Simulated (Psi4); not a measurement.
**CH6Ge (methyl germane): TPSS/def2-SVPD**

Aim: the vertical ionisation energy of CH6Ge (methyl germane) at TPSS/def2-SVPD, from 2 runs. 

Program for the calculation: Psi4 1.11.

5 further runs of the same task are left out: 2 that didn't finish, 3 set aside as unsound or not needed.

**Experimental background.**

NIST CCCBDB quotes, for the gas: dipole moment 0.64 D.

How close the calculation comes is told below.

## Step 1: The structure to begin with

The species is CH6Ge (8 atoms), meant as a singlet with charge 0. SMILES: `[CH3][GeH3]`. Geometry: relaxed at PBE0-D4/def2-TZVP.

Bond lengths: C1–Ge2 1.953 Å, C1–H3 1.090 Å, C1–H4 1.090 Å, C1–H5 1.091 Å, Ge2–H6 1.539 Å, Ge2–H7 1.539 Å, Ge2–H8 1.539 Å. Some angles: C1–Ge2–H6 110.4°, C1–Ge2–H7 110.4°, C1–Ge2–H8 110.4°, Ge2–C1–H3 110.3°, Ge2–C1–H4 110.3°, Ge2–C1–H5 110.3°, H6–Ge2–H7 108.5°, H6–Ge2–H8 108.5°, H7–Ge2–H8 108.5°, H3–C1–H4 108.6°.

## Step 2: A single-point energy at TPSS/def2-SVPD

File calc.dat:

```
memory 1.6 GB

molecule geom {
  0 1
  C
  Ge 1 1.952803
  H 1 1.090398 2 110.30012
  H 1 1.09046 3 108.63383 2 -121.00575
  H 1 1.090551 3 108.62587 4 -117.99856
  H 2 1.539319 1 110.41329 3 -59.81003
  H 2 1.539302 6 108.5094 1 121.14125
  H 2 1.539231 7 108.50909 6 -117.71891
  symmetry c1
}

set puream true
set e_convergence 1e-09
set d_convergence 1e-08
set scf_type pk
set dft_radial_points 99
set dft_spherical_points 590

e, wfn = energy('tpss/def2-SVPD', return_wfn=True)
print_variables()
```

The run is started by

```console
$ psi4 calc.dat calc.out -n 1
```

calc.out, cut to the lines that bear on the results:

```text
[...]
  Running in c1 symmetry.
[...]
  Nuclear repulsion =  119.994923562683525
[...]
  Multiplicity = 1
[...]
  Nalpha       = 22
  Nbeta        = 22
[...]
    Number of basis functions: 106
[...]
   @RKS iter   1: -2116.73644592154915   -1.59932e+00   2.43412e-02 ADIIS/DIIS
[...]
   @RKS iter  12: -2118.41278469334202   -4.09273e-12   2.65537e-09 DIIS
[...]
    Orbital Energies [Eh]
    ---------------------
    Doubly Occupied:
       1A   -397.667732     2A    -49.269449     3A    -43.819962
       4A    -43.819962     5A    -43.819810     6A    -10.000139
       7A     -6.020063     8A     -4.209565     9A     -4.209564
      10A     -4.209180    11A     -1.084872    12A     -1.084872
      13A     -1.084690    14A     -1.082654    15A     -1.082654
      16A     -0.644424    17A     -0.490920    18A     -0.374905
      19A     -0.374882    20A     -0.298648    21A     -0.298638
      22A     -0.286463
[...]
  @RKS Final Energy: -2118.41278469334202
   => Energetics <=
    Nuclear Repulsion Energy =            119.9949235626835247
    One-Electron Energy =               -3187.5821308347499325
    Two-Electron Energy =                1035.8259357808842651
    DFT Exchange-Correlation Energy =     -86.6515132021601744
    Empirical Dispersion Energy =           0.0000000000000000
    VV10 Nonlocal Energy =                  0.0000000000000000
    Total Energy =                      -2118.4127846933420187
[...]
 Multipole Moments:
 ------------------------------------------------------------------------------------
     Multipole            Electronic (a.u.)      Nuclear  (a.u.)        Total (a.u.)
 ------------------------------------------------------------------------------------
 L = 1.  Multiply by 2.5417464519 to convert [e a0] to [Debye]
 Dipole X            :         -0.0000083           -0.0000717           -0.0000800
 Dipole Y            :          0.0000966           -0.0000759            0.0000207
 Dipole Z            :          5.9301993           -6.2223594           -0.2921601
 Magnitude           :                                                    0.2921601
[...]
```

It took 51 s on 1 thread of Intel Xeon Platinum 8488C (Sapphire Rapids), shared host; peak memory 0.68 GiB.

## Step 3: The doublet cation: energy and gradient at UTPSS/def2-SVPD

File run_ase.py:

```python
import numpy as np
from ase.calculators.psi4 import Psi4
from ase import Atoms

atoms = Atoms(['C', 'Ge', 'H', 'H', 'H', 'H', 'H', 'H'], positions=[
    [-0.310900, 0.190300, -0.971400],
    [0.296900, -0.181900, 0.846700],
    [-1.380100, 0.404200, -0.976500],
    [0.218800, 1.052200, -1.378400],
    [-0.124600, -0.669400, -1.616000],
    [0.030700, 1.028200, 1.760100],
    [1.807100, -0.479600, 0.857700],
    [-0.445700, -1.401200, 1.422100],
])
calc = Psi4(atoms=atoms, method='tpss', basis='def2-SVPD', memory='1600MB', num_threads=1, charge=1, multiplicity=2, label='calc', reference='uks')
calc.psi4.set_options({'puream': True, 'e_convergence': 1e-09, 'd_convergence': 1e-08, 'scf_type': 'pk', 'dft_radial_points': 99, 'dft_spherical_points': 590, 'maxiter': 200})
atoms.calc = calc

forces = atoms.get_forces()
print(f'energy: {atoms.get_potential_energy():.6f} eV')
print('forces / eV A^-1')
print(np.round(forces, 5))
```

The run is started by

```console
$ python run_ase.py
```

calc.dat, cut to the lines that bear on the results:

```text
[...]
  Running in c1 symmetry.
[...]
  Nuclear repulsion =  119.994906959666309
[...]
  Multiplicity = 2
[...]
  Nalpha       = 22
  Nbeta        = 21
[...]
    Number of basis functions: 106
[...]
   @UKS iter   1: -2116.50438124128823   -1.36726e+00   2.36647e-02 ADIIS/DIIS
[...]
   @UKS iter  24: -2118.00448996370233   -1.68257e-11   2.78627e-09 DIIS
[...]
   @S^2 Observed:                7.530156145E-01
[...]
  @UKS Final Energy: -2118.00448996370233
   => Energetics <=
    Nuclear Repulsion Energy =            119.9949069596663094
    One-Electron Energy =               -3175.5798232941742754
    Two-Electron Energy =                1023.9328333825794743
    DFT Exchange-Correlation Energy =     -86.3524070117737352
    Empirical Dispersion Energy =           0.0000000000000000
    VV10 Nonlocal Energy =                  0.0000000000000000
    Total Energy =                      -2118.0044899637023263
[...]
 Multipole Moments:
 ------------------------------------------------------------------------------------
     Multipole            Electronic (a.u.)      Nuclear  (a.u.)        Total (a.u.)
 ------------------------------------------------------------------------------------
 L = 1.  Multiply by 2.5417464519 to convert [e a0] to [Debye]
 Dipole X            :          1.5626883           -1.9366215           -0.3739331
 Dipole Y            :         -0.9562743            1.1858883            0.2296140
 Dipole Z            :          4.6753718           -5.7931803           -1.1178086
 Magnitude           :                                                    1.2008516
[...]
  -Total Gradient:
     Atom            X                  Y                   Z
    ------   -----------------  -----------------  -----------------
       1        0.027175160069    -0.016687577787     0.081368318532
       2       -0.025763589786     0.015870568365    -0.076887027925
       3        0.012114108546     0.000250009021    -0.019400406657
       4       -0.015710058548    -0.011001150449    -0.012411829279
       5       -0.009778051730     0.018924711620    -0.008346835123
       6        0.006171101080    -0.009062937782     0.009837091208
       7       -0.002725369396    -0.001449375955     0.014332563791
       8        0.008516353987     0.003154247967     0.011505500285
[...]
```

Standard output:

```text
energy: -57633.837778 eV
forces / eV A^-1
[[-1.3974   0.85811 -4.18413]
 [ 1.32482 -0.8161   3.95369]
 [-0.62293 -0.01286  0.99761]
 [ 0.80784  0.5657   0.63824]
 [ 0.50281 -0.97315  0.42921]
 [-0.31733  0.46603 -0.50584]
 [ 0.14014  0.07453 -0.73701]
 [-0.43793 -0.1622  -0.59164]]
```

Run time: 2.6 min. Hardware: 1 thread of Intel Xeon Platinum 8488C (Sapphire Rapids), shared host; peak memory 0.71 GiB.

## Step 4: Results

At TPSS/def2-SVPD:

| quantity | value |
| --- | --- |
| singlet CH6Ge: total energy | -2118.41278 Eh |
| singlet CH6Ge: dipole moment | 0.74 D |
| singlet CH6Ge: HOMO energy | -7.80 eV |
| singlet CH6Ge: LUMO energy | -0.08 eV |
| singlet CH6Ge: HOMO–LUMO gap | 7.71 eV |
| doublet cation: total energy | -2118.00449 Eh |
| doublet cation: HOMO energy (highest over α and β) | -14.41 eV |
| doublet cation: LUMO energy (lowest over α and β) | -14.38 eV |
| doublet cation: ⟨S²⟩ | 0.753 |
| doublet cation: largest force on an atom | 4.494 eV/Å |
| vertical ionisation energy (to the doublet cation) | 11.110 eV |

In words: The vertical ionisation energy comes to 11.11 eV (256 kcal/mol). The negative HOMO energy of the first species, 7.80 eV, lies 3.32 eV below that difference. At TPSS/def2-SVPD: The measured dipole moment is 0.64 D (NIST CCCBDB); the computed value is 0.10 D (16 %) too high.
